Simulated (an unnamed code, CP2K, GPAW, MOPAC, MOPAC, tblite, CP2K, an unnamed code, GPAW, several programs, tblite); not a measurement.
# Y2CI2 from cheap methods to r2SCAN

Aim: run Y2CI2 through methods of unlike cost and see what each gets, and at what price.

Program: MOPAC, tblite, CP2K, the unnamed code, GPAW (versions at each run). Level of theory: no spin polarisation, static lattice; gaps from single points on the cell relaxed beforehand with r²SCAN+rVV10. These are calculated values, not measurements.

**1. The starting structure**

Symmetry: P-3m1, No. 164, trigonal system. The conventional cell has a = 3.858 Å, b = 3.858 Å, c = 10.470 Å, α = 90.00°, β = 90.00°, γ = 120.00°. Y (site symmetry 3m) has 3 C at 2.58 Å and 3 I at 3.10 Å in its first shell of neighbours. Around C (site symmetry -3m) lie 6 Y at 2.58 Å. I (site symmetry 3m) has 3 Y at 3.10 Å in its first shell of neighbours.

Coordinates:

```cif
data_structure
_symmetry_space_group_name_H-M 'P 1'
_symmetry_Int_Tables_number 1
_cell_length_a 3.8575
_cell_length_b 3.8575
_cell_length_c 10.4702
_cell_angle_alpha 90.000
_cell_angle_beta 90.000
_cell_angle_gamma 120.000
_cell_volume 134.93
loop_
_atom_site_label
_atom_site_type_symbol
_atom_site_fract_x
_atom_site_fract_y
_atom_site_fract_z
_atom_site_occupancy
Y1 Y 0.33333 0.66667 0.12508 1
Y2 Y 0.66667 0.33333 0.87492 1
C1 C 0.00000 0.00000 0.00000 1
I1 I 0.33333 0.66667 0.66924 1
I2 I 0.66667 0.33333 0.33076 1
```

The structure type (database structure) is imposed and need not be the compound's stable one.

**2. PM6 (semi-empirical, MOPAC 23.2.5)**

The gap of PM6 and PM7 is a difference of Hartree-Fock-like orbital energies, with no screening; it often comes out too large, and it hangs on the parameters.

Input file run.mop:

```
PM6 1SCF GRADIENTS AUX(PRECISION=6) THREADS=1
crystal as a cluster of 3x3x1 conventional cells

Y -0.000000 1 2.227151 1 1.309586 1
Y 1.928769 1 1.113575 1 9.160656 1
C 0.000000 1 0.000000 1 0.000000 1
I -0.000000 1 2.227151 1 7.007121 1
I 1.928769 1 1.113575 1 3.463121 1
Y -1.928769 1 5.567877 1 1.309586 1
Y -0.000000 1 4.454301 1 9.160656 1
C -1.928769 1 3.340726 1 0.000000 1
I -1.928769 1 5.567877 1 7.007121 1
I -0.000000 1 4.454301 1 3.463121 1
Y -3.857538 1 8.908603 1 1.309586 1
Y -1.928769 1 7.795028 1 9.160656 1
C -3.857538 1 6.681452 1 0.000000 1
I -3.857538 1 8.908603 1 7.007121 1
I -1.928769 1 7.795028 1 3.463121 1
Y 3.857538 1 2.227151 1 1.309586 1
Y 5.786307 1 1.113575 1 9.160656 1
C 3.857538 1 0.000000 1 0.000000 1
I 3.857538 1 2.227151 1 7.007121 1
I 5.786307 1 1.113575 1 3.463121 1
Y 1.928769 1 5.567877 1 1.309586 1
Y 3.857538 1 4.454301 1 9.160656 1
C 1.928769 1 3.340726 1 0.000000 1
I 1.928769 1 5.567877 1 7.007121 1
I 3.857538 1 4.454301 1 3.463121 1
Y -0.000000 1 8.908603 1 1.309586 1
Y 1.928769 1 7.795028 1 9.160656 1
C -0.000000 1 6.681452 1 0.000000 1
I -0.000000 1 8.908603 1 7.007121 1
I 1.928769 1 7.795028 1 3.463121 1
Y 7.715076 1 2.227151 1 1.309586 1
Y 9.643846 1 1.113575 1 9.160656 1
C 7.715076 1 0.000000 1 0.000000 1
I 7.715076 1 2.227151 1 7.007121 1
I 9.643846 1 1.113575 1 3.463121 1
Y 5.786307 1 5.567877 1 1.309586 1
Y 7.715076 1 4.454301 1 9.160656 1
C 5.786307 1 3.340726 1 0.000000 1
I 5.786307 1 5.567877 1 7.007121 1
I 7.715076 1 4.454301 1 3.463121 1
Y 3.857538 1 8.908603 1 1.309586 1
Y 5.786307 1 7.795028 1 9.160656 1
C 3.857538 1 6.681452 1 0.000000 1
I 3.857538 1 8.908603 1 7.007121 1
I 5.786307 1 7.795028 1 3.463121 1
Tv 11.572615 1 0.000000 1 0.000000 1
Tv -5.786307 1 10.022178 1 0.000000 1
Tv 0.000000 1 0.000000 1 10.470242 1
```

Command:

```console
$ mopac run.mop
```

Standard output, shortened:

```text
[...]
           Empirical Formula: C9 Y18 I18  =    45 atoms
[...]
     SCF FIELD WAS ACHIEVED
[...]
                                                       MOPAC v23.2.5 Linux
          FINAL HEAT OF FORMATION =      -1141.86798 KCAL/MOL =   -4777.57564 KJ/MOL
          H.o.F. per unit cell    =       -126.87422 KCAL, for 9 unit cells, unit cell = C1 Y2 I2
          GRADIENT NORM           =        457.52629          =       68.20399 PER ATOM
          IONIZATION POTENTIAL    =          3.763406 EV
          HOMO LUMO ENERGIES (EV) =         -3.763  1.466
          NO. OF FILLED LEVELS    =        108
          MOLECULAR WEIGHT        =       3992.6862         POINT GROUP:  C1
          VOLUME OF UNIT CELL     =       1214.368 CUBIC ANGSTROMS
          DENSITY                 =          5.460 GRAMS/CC
                              A   =         11.573 ANGSTROMS
                              B   =         11.573 ANGSTROMS
                              C   =         10.470 ANGSTROMS
[...]
                             CARTESIAN COORDINATES
   1    Y       -0.000000000     2.227151000     1.309586000
   2    Y        1.928769000     1.113575000     9.160656000
   3    C        0.000000000     0.000000000     0.000000000
   4    I       -0.000000000     2.227151000     7.007121000
   5    I        1.928769000     1.113575000     3.463121000
   6    Y       -1.928769000     5.567877000     1.309586000
   7    Y       -0.000000000     4.454301000     9.160656000
   8    C       -1.928769000     3.340726000     0.000000000
   9    I       -1.928769000     5.567877000     7.007121000
  10    I       -0.000000000     4.454301000     3.463121000
  11    Y       -3.857538000     8.908603000     1.309586000
  12    Y       -1.928769000     7.795028000     9.160656000
  13    C       -3.857538000     6.681452000     0.000000000
[...]
              NET ATOMIC CHARGES AND DIPOLE CONTRIBUTIONS
  ATOM NO.   TYPE          CHARGE      No. of ELECS.   s-Pop       p-Pop       d-Pop
    1          Y           0.838772        2.1612     0.05469     1.21885     0.88768
    2          Y           0.839312        2.1607     0.05405     1.21908     0.88755
    3          C          -0.998798        4.9988     1.11216     3.88664
    4          I          -0.339646        7.3396     1.86367     5.47260     0.00338
    5          I          -0.339509        7.3395     1.86368     5.47245     0.00338
    6          Y           0.838923        2.1611     0.05458     1.21869     0.88781
    7          Y           0.838745        2.1613     0.05478     1.21867     0.88781
    8          C          -0.999213        4.9992     1.11218     3.88703
    9          I          -0.339757        7.3398     1.86366     5.47272     0.00338
   10          I          -0.339649        7.3396     1.86366     5.47261     0.00338
   11          Y           0.838953        2.1610     0.05455     1.21885     0.88765
   12          Y           0.839121        2.1609     0.05440     1.21879     0.88768
[...]
 * JOB ENDED NORMALLY *
[...]
```

Gap 5.23 eV. The 45 atoms of the cluster fold only a few k-points onto the zone centre, so gap and energy may not be converged in the cluster's size.

**3. GFN1-xTB (tight binding, tblite 0.8.0)**

Input file run.py:

```python
import json
from ase import Atoms
from ase.build import make_supercell
from ase.units import Bohr, GPa, Hartree
from tblite.interface import Calculator

atoms = Atoms(['Y', 'Y', 'C', 'I', 'I'],
              cell=[[3.85753824, 0.0, 0.0], [-1.92876912, 3.34072611, 0.0], [0.0, 0.0, 10.47024189]],
              scaled_positions=[[0.333333333, 0.666666667, 0.125076941], [0.666666667, 0.333333333, 0.874923059], [0.0, 0.0, 0.0], [0.333333333, 0.666666667, 0.669241528], [0.666666667, 0.333333333, 0.330758472]],
              pbc=True)
cluster = make_supercell(atoms, [[3, 0, 0], [0, 3, 0], [0, 0, 1]])
calc = Calculator('GFN1-xTB', cluster.numbers, cluster.positions / Bohr, lattice=cluster.cell[:] / Bohr, periodic=cluster.pbc)
calc.set('temperature', 0.02 / Hartree)
calc.set('max-iter', 150)
res = calc.singlepoint()
levels = res.get('orbital-energies') * Hartree
nv = round(res.get('orbital-occupations').sum() / 2)
cells = len(cluster) // len(atoms)
out = {'energy_per_cell': res.get('energy') * Hartree / cells, 'homo': levels[nv - 1], 'lumo': levels[nv],
       'stress': (-res.get('virial') * Hartree / cluster.get_volume() / GPa).tolist(), 'charges': res.get('charges')[:len(atoms)].tolist(), 'electrons': 2 * nv / cells}
json.dump(out, open('results.json', 'w'))
for key, value in out.items():
    print(key, value)
```

Command:

```console
$ python run.py
```

Standard output:

```text
------------------------------------------------------------
  cycle        total energy    energy error   density error
------------------------------------------------------------
      1     -105.7914089201  -1.0562702E+02   1.1085115E+00
      2     -102.8091462100   2.9822627E+00   8.1505081E-01
      3     -108.0039820018  -5.1948358E+00   5.9991436E-01
      4     -109.2221597917  -1.2181778E+00   8.0177600E-02
      5     -109.2174961511   4.6636406E-03   7.7793861E-02
      6     -109.2758401127  -5.8343962E-02   5.2938205E-02
      7     -109.2861866033  -1.0346491E-02   2.2192888E-02
      8     -109.2972906275  -1.1104024E-02   3.0791491E-03
      9     -109.2972725239   1.8103618E-05   3.5483665E-03
     10     -109.2972692182   3.3056776E-06   3.7018029E-03
     11     -109.2972952245  -2.6006293E-05   3.1106789E-03
     12     -109.2973581562  -6.2931711E-05   7.1247679E-04
     13     -109.2973614444  -3.2881250E-06   4.9112980E-05
     14     -109.2973614753  -3.0916397E-08   2.2270224E-05
     15     -109.2973614862  -1.0933064E-08   8.3166047E-06
------------------------------------------------------------

energy_per_cell -330.4591883162378
homo -9.221447547579329
lumo -8.570909013950306
stress [[7.436904413405345, -5.0775974044436363e-05, -8.496718636200578e-07], [-5.077597404456099e-05, 7.4368458739021674, -4.155775183827036e-06], [-8.496718637187119e-07, -4.155775183974326e-06, -1.6253697008232348]]
charges [0.5160850570791786, 0.5160619392636682, -0.8106388239213429, -0.11075931700035001, -0.11076122802952444]
electrons 24.0
```

Hardware: 1 thread of Arm Neoverse V1, shared host.

Gap 0.65 eV; pressure 4.4 GPa. The 45 atoms of the cluster fold only a few k-points onto the zone centre, so gap and energy may not be converged in the cluster's size.

Further single points at scaled volumes (the reference cell, shape and fractional coordinates held; logs not shown):

```tsv
volume (Å³/atom)	energy (meV/atom, from the lowest)
23.75	207.6
25.37	99.0
26.99	36.2
28.61	6.2
30.22	0.0
```

A third-order Birch-Murnaghan fit gives V₀ = 29.92 Å³ an atom and B₀ = 33 GPa, with shape and fractional coordinates held. Such scaling stretches the stiff bonds within layers or molecular units too, so it hides the weak binding between them and B₀ can lie far above the relaxed modulus.

**4. PBE/DZVP (small basis, CP2K 2026.2)**

A small atomic basis brings errors of its own in gap and pressure, and the grid adds noise to the pressure.

Input file run.inp:

```
&GLOBAL
 PROJECT run
 RUN_TYPE ENERGY_FORCE
 PRINT_LEVEL LOW
&END GLOBAL
&FORCE_EVAL
 METHOD QS
 STRESS_TENSOR ANALYTICAL
 &DFT
  BASIS_SET_FILE_NAME BASIS_MOLOPT
  POTENTIAL_FILE_NAME GTH_POTENTIALS
  &QS
   EXTRAPOLATION USE_GUESS
  &END QS
  &MGRID
   CUTOFF 350
   REL_CUTOFF 50
  &END MGRID
  &XC
   &XC_FUNCTIONAL PBE
   &END XC_FUNCTIONAL
  &END XC
  &KPOINTS
   SCHEME MONKHORST-PACK 5 5 3
   SYMMETRY F
   FULL_GRID F
  &END KPOINTS
  &SCF
   ADDED_MOS 11
   EPS_SCF 1e-6
   MAX_SCF 80
   &DIAGONALIZATION
   &END DIAGONALIZATION
   &MIXING
    METHOD BROYDEN_MIXING
    ALPHA 0.3
   &END MIXING
   &SMEAR
    METHOD FERMI_DIRAC
    ELECTRONIC_TEMPERATURE [K] 232
   &END SMEAR
   &PRINT
    &ITERATION_INFO
    &END ITERATION_INFO
   &END PRINT
  &END SCF
  &PRINT
   &BAND_STRUCTURE
    FILE_NAME bands.bs
    ADDED_MOS 6
    &KPOINT_SET
     UNITS B_VECTOR
     SPECIAL_POINT 0.00000000 0.00000000 0.00000000
     NPOINTS 0
    &END KPOINT_SET
    &KPOINT_SET
     UNITS B_VECTOR
     SPECIAL_POINT 0.50000000 0.00000000 0.00000000
     NPOINTS 0
    &END KPOINT_SET
    &KPOINT_SET
     UNITS B_VECTOR
     SPECIAL_POINT 0.33333333 0.33333333 0.00000000
     NPOINTS 0
    &END KPOINT_SET
    &KPOINT_SET
     UNITS B_VECTOR
     SPECIAL_POINT 0.00000000 0.00000000 0.50000000
     NPOINTS 0
    &END KPOINT_SET
    &KPOINT_SET
     UNITS B_VECTOR
     SPECIAL_POINT 0.50000000 0.00000000 0.50000000
     NPOINTS 0
    &END KPOINT_SET
    &KPOINT_SET
     UNITS B_VECTOR
     SPECIAL_POINT 0.33333333 0.33333333 0.50000000
     NPOINTS 0
    &END KPOINT_SET
    &KPOINT_SET
     UNITS B_VECTOR
     SPECIAL_POINT 0.00000000 0.50000000 0.00000000
     NPOINTS 0
    &END KPOINT_SET
    &KPOINT_SET
     UNITS B_VECTOR
     SPECIAL_POINT 0.25000000 0.00000000 0.00000000
     NPOINTS 0
    &END KPOINT_SET
    &KPOINT_SET
     UNITS B_VECTOR
     SPECIAL_POINT 0.00000000 0.25000000 0.00000000
     NPOINTS 0
    &END KPOINT_SET
    &KPOINT_SET
     UNITS B_VECTOR
     SPECIAL_POINT 0.00000000 0.00000000 0.25000000
     NPOINTS 0
    &END KPOINT_SET
    &KPOINT_SET
     UNITS B_VECTOR
     SPECIAL_POINT 0.25000000 0.25000000 0.00000000
     NPOINTS 0
    &END KPOINT_SET
    &KPOINT_SET
     UNITS B_VECTOR
     SPECIAL_POINT 0.25000000 0.00000000 0.25000000
     NPOINTS 0
    &END KPOINT_SET
    &KPOINT_SET
     UNITS B_VECTOR
     SPECIAL_POINT 0.00000000 0.25000000 0.25000000
     NPOINTS 0
    &END KPOINT_SET
    &KPOINT_SET
     UNITS B_VECTOR
     SPECIAL_POINT 0.25000000 0.25000000 0.25000000
     NPOINTS 0
    &END KPOINT_SET
   &END BAND_STRUCTURE
  &END PRINT
 &END DFT
 &SUBSYS
  &CELL
   A 3.85753824 0.00000000 0.00000000
   B -1.92876912 3.34072611 0.00000000
   C 0.00000000 -0.00000000 10.47024189
  &END CELL
  &COORD
   SCALED
   Y 0.33333333 0.66666667 0.12507694
   Y 0.66666667 0.33333333 0.87492306
   C 0.00000000 0.00000000 -0.00000000
   I 0.33333333 0.66666667 0.66924153
   I 0.66666667 0.33333333 0.33075847
  &END COORD
  &KIND Y
   BASIS_SET DZVP-MOLOPT-SR-GTH
   POTENTIAL GTH-PBE
  &END KIND
  &KIND C
   BASIS_SET DZVP-MOLOPT-SR-GTH
   POTENTIAL GTH-PBE
  &END KIND
  &KIND I
   BASIS_SET DZVP-MOLOPT-SR-GTH
   POTENTIAL GTH-PBE
  &END KIND
 &END SUBSYS
 &PRINT
  &STRESS_TENSOR
  &END STRESS_TENSOR
  &FORCES
  &END FORCES
 &END PRINT
&END FORCE_EVAL
```

Command:

```console
$ cp2k.psmp -i run.inp
```

Standard output, shortened:

```text
[...]
 CP2K| version string:                                       CP2K version 2026.2
[...]
                             - Atoms:                                          5
[...]
                             - Spherical basis functions:                     91
[...]
 Number of electrons:                                                         40
[...]
     1 NoMix/Diag. 0.30E+00     2.05383721      -105.8983962999 -1.06E+02
[...]
    13 Broy./Diag. 0.30E+00     0.00000067      -105.4317872661 -1.18E-06
  *** SCF run converged in    13 steps ***
[...]
  Overlap energy of the core charge distribution:               0.00000000000013
  Self energy of the core charge distribution:               -206.42146934883291
  Core Hamiltonian energy:                                     45.48887507987332
  Hartree energy:                                              71.98136332888367
  Exchange-correlation energy:                                -16.48055632349782
  Electronic entropic energy:                                  -0.00000000247742
  Fermi energy:                                                 0.22474860876124
  Total energy:                                              -105.43178726605115
  Total energy (extrapolated to T->0):                       -105.43178726481244
[...]
 ENERGY| Total FORCE_EVAL ( QS ) energy [hartree]           -105.431802881594919
 FORCES| Atomic forces [hartree/bohr]
 FORCES|   Atom     x               y               z               |f|
 FORCES|      1 -3.64371685E-08 -5.17064807E-09 -1.65451639E-03   1.65451639E-03
 FORCES|      2  3.64371566E-08  2.95165942E-09  1.65455283E-03   1.65455283E-03
 FORCES|      3  6.82459430E-14  3.06924484E-08 -1.28323900E-08   3.32670501E-08
 FORCES|      4  1.92928471E-09 -7.41287877E-08  3.59963334E-04   3.59963341E-04
 FORCES|      5 -1.92921793E-09  4.56785097E-08 -3.59986895E-04   3.59986897E-04
 FORCES| Sum     1.23041282E-13  2.31816430E-11  3.85769560E-11
 FORCES| Total atomic force                                       4.50065023E-11
[...]
```

It took 33 s on 2 threads of Arm Neoverse V1, shared host; peak memory 0.4 GiB.

Gap 0.42 eV; pressure 1.0 GPa.

Further single points at scaled volumes (the reference cell, shape and fractional coordinates held; logs not shown):

```tsv
volume (Å³/atom)	energy (meV/atom, from the lowest)
23.75	125.4
25.37	33.7
26.99	0.0
28.61	8.9
30.22	49.0
```

A third-order Birch-Murnaghan fit gives V₀ = 27.39 Å³ an atom and B₀ = 65 GPa, with shape and fractional coordinates held. Such scaling stretches the stiff bonds within layers or molecular units too, so it hides the weak binding between them and B₀ can lie far above the relaxed modulus.

**5. PBE/SZV (small basis, CP2K 2026.2)**

Input file run.inp:

```
&GLOBAL
 PROJECT run
 RUN_TYPE ENERGY_FORCE
 PRINT_LEVEL LOW
&END GLOBAL
&FORCE_EVAL
 METHOD QS
 STRESS_TENSOR ANALYTICAL
 &DFT
  BASIS_SET_FILE_NAME BASIS_MOLOPT
  POTENTIAL_FILE_NAME GTH_POTENTIALS
  &QS
   EXTRAPOLATION USE_GUESS
  &END QS
  &MGRID
   CUTOFF 350
   REL_CUTOFF 50
  &END MGRID
  &XC
   &XC_FUNCTIONAL PBE
   &END XC_FUNCTIONAL
  &END XC
  &KPOINTS
   SCHEME MONKHORST-PACK 5 5 3
   SYMMETRY F
   FULL_GRID F
  &END KPOINTS
  &SCF
   ADDED_MOS 11
   EPS_SCF 1e-6
   MAX_SCF 80
   &DIAGONALIZATION
   &END DIAGONALIZATION
   &MIXING
    METHOD BROYDEN_MIXING
    ALPHA 0.3
   &END MIXING
   &SMEAR
    METHOD FERMI_DIRAC
    ELECTRONIC_TEMPERATURE [K] 232
   &END SMEAR
   &PRINT
    &ITERATION_INFO
    &END ITERATION_INFO
   &END PRINT
  &END SCF
  &PRINT
   &BAND_STRUCTURE
    FILE_NAME bands.bs
    ADDED_MOS 6
    &KPOINT_SET
     UNITS B_VECTOR
     SPECIAL_POINT 0.00000000 0.00000000 0.00000000
     NPOINTS 0
    &END KPOINT_SET
    &KPOINT_SET
     UNITS B_VECTOR
     SPECIAL_POINT 0.50000000 0.00000000 0.00000000
     NPOINTS 0
    &END KPOINT_SET
    &KPOINT_SET
     UNITS B_VECTOR
     SPECIAL_POINT 0.33333333 0.33333333 0.00000000
     NPOINTS 0
    &END KPOINT_SET
    &KPOINT_SET
     UNITS B_VECTOR
     SPECIAL_POINT 0.00000000 0.00000000 0.50000000
     NPOINTS 0
    &END KPOINT_SET
    &KPOINT_SET
     UNITS B_VECTOR
     SPECIAL_POINT 0.50000000 0.00000000 0.50000000
     NPOINTS 0
    &END KPOINT_SET
    &KPOINT_SET
     UNITS B_VECTOR
     SPECIAL_POINT 0.33333333 0.33333333 0.50000000
     NPOINTS 0
    &END KPOINT_SET
    &KPOINT_SET
     UNITS B_VECTOR
     SPECIAL_POINT 0.00000000 0.50000000 0.00000000
     NPOINTS 0
    &END KPOINT_SET
    &KPOINT_SET
     UNITS B_VECTOR
     SPECIAL_POINT 0.25000000 0.00000000 0.00000000
     NPOINTS 0
    &END KPOINT_SET
    &KPOINT_SET
     UNITS B_VECTOR
     SPECIAL_POINT 0.00000000 0.25000000 0.00000000
     NPOINTS 0
    &END KPOINT_SET
    &KPOINT_SET
     UNITS B_VECTOR
     SPECIAL_POINT 0.00000000 0.00000000 0.25000000
     NPOINTS 0
    &END KPOINT_SET
    &KPOINT_SET
     UNITS B_VECTOR
     SPECIAL_POINT 0.25000000 0.25000000 0.00000000
     NPOINTS 0
    &END KPOINT_SET
    &KPOINT_SET
     UNITS B_VECTOR
     SPECIAL_POINT 0.25000000 0.00000000 0.25000000
     NPOINTS 0
    &END KPOINT_SET
    &KPOINT_SET
     UNITS B_VECTOR
     SPECIAL_POINT 0.00000000 0.25000000 0.25000000
     NPOINTS 0
    &END KPOINT_SET
    &KPOINT_SET
     UNITS B_VECTOR
     SPECIAL_POINT 0.25000000 0.25000000 0.25000000
     NPOINTS 0
    &END KPOINT_SET
   &END BAND_STRUCTURE
  &END PRINT
 &END DFT
 &SUBSYS
  &CELL
   A 3.85753824 0.00000000 0.00000000
   B -1.92876912 3.34072611 0.00000000
   C 0.00000000 -0.00000000 10.47024189
  &END CELL
  &COORD
   SCALED
   Y 0.33333333 0.66666667 0.12507694
   Y 0.66666667 0.33333333 0.87492306
   C 0.00000000 0.00000000 -0.00000000
   I 0.33333333 0.66666667 0.66924153
   I 0.66666667 0.33333333 0.33075847
  &END COORD
  &KIND Y
   BASIS_SET SZV-MOLOPT-SR-GTH
   POTENTIAL GTH-PBE
  &END KIND
  &KIND C
   BASIS_SET SZV-MOLOPT-SR-GTH
   POTENTIAL GTH-PBE
  &END KIND
  &KIND I
   BASIS_SET SZV-MOLOPT-SR-GTH
   POTENTIAL GTH-PBE
  &END KIND
 &END SUBSYS
 &PRINT
  &STRESS_TENSOR
  &END STRESS_TENSOR
  &FORCES
  &END FORCES
 &END PRINT
&END FORCE_EVAL
```

Command:

```console
$ cp2k.psmp -i run.inp
```

Standard output, shortened:

```text
[...]
 CP2K| version string:                                       CP2K version 2026.2
[...]
                             - Atoms:                                          5
[...]
                             - Spherical basis functions:                     32
[...]
 Number of electrons:                                                         40
[...]
     1 NoMix/Diag. 0.30E+00     1.47372244      -105.7024234520 -1.06E+02
[...]
    15 Broy./Diag. 0.30E+00     0.00000100      -105.2316755784 -1.73E-07
  *** SCF run converged in    15 steps ***
[...]
  Overlap energy of the core charge distribution:               0.00000000000013
  Self energy of the core charge distribution:               -206.42146934883291
  Core Hamiltonian energy:                                     46.94743794556903
  Hartree energy:                                              70.93938452662771
  Exchange-correlation energy:                                -16.69679756985411
  Electronic entropic energy:                                  -0.00023113276473
  Fermi energy:                                                 0.23477770163692
  Total energy:                                              -105.23167557835264
  Total energy (extrapolated to T->0):                       -105.23156001197027
[...]
 ENERGY| Total FORCE_EVAL ( QS ) energy [hartree]           -105.231674219270431
 FORCES| Atomic forces [hartree/bohr]
 FORCES|   Atom     x               y               z               |f|
 FORCES|      1 -3.73130871E-08 -5.67843323E-08 -8.67671943E-03   8.67671943E-03
 FORCES|      2  3.73131636E-08 -5.28963064E-08  8.67667041E-03   8.67667041E-03
 FORCES|      3 -6.39764831E-14  4.24355602E-08  4.29110911E-08   6.03501326E-08
 FORCES|      4 -2.85097172E-09  1.98999442E-08  3.66878667E-03   3.66878667E-03
 FORCES|      5  2.85094918E-09  4.73341293E-08 -3.66878056E-03   3.66878056E-03
 FORCES| Sum    -9.99055562E-15 -1.10049221E-11  3.11602697E-12
 FORCES| Total atomic force                                       1.14375712E-11
[...]
```

It took 12 s on 2 threads of Arm Neoverse V1, shared host; peak memory 0.29 GiB.

No gap; pressure -1.1 GPa.

Further single points at scaled volumes (the reference cell, shape and fractional coordinates held; logs not shown):

```tsv
volume (Å³/atom)	energy (meV/atom, from the lowest)
23.75	84.4
25.37	12.4
26.99	0.0
28.61	29.8
30.22	89.9
```

A third-order Birch-Murnaghan fit gives V₀ = 26.58 Å³ an atom and B₀ = 74 GPa, with shape and fractional coordinates held. Such scaling stretches the stiff bonds within layers or molecular units too, so it hides the weak binding between them and B₀ can lie far above the relaxed modulus.

(Part 1 of 2 ends here.)
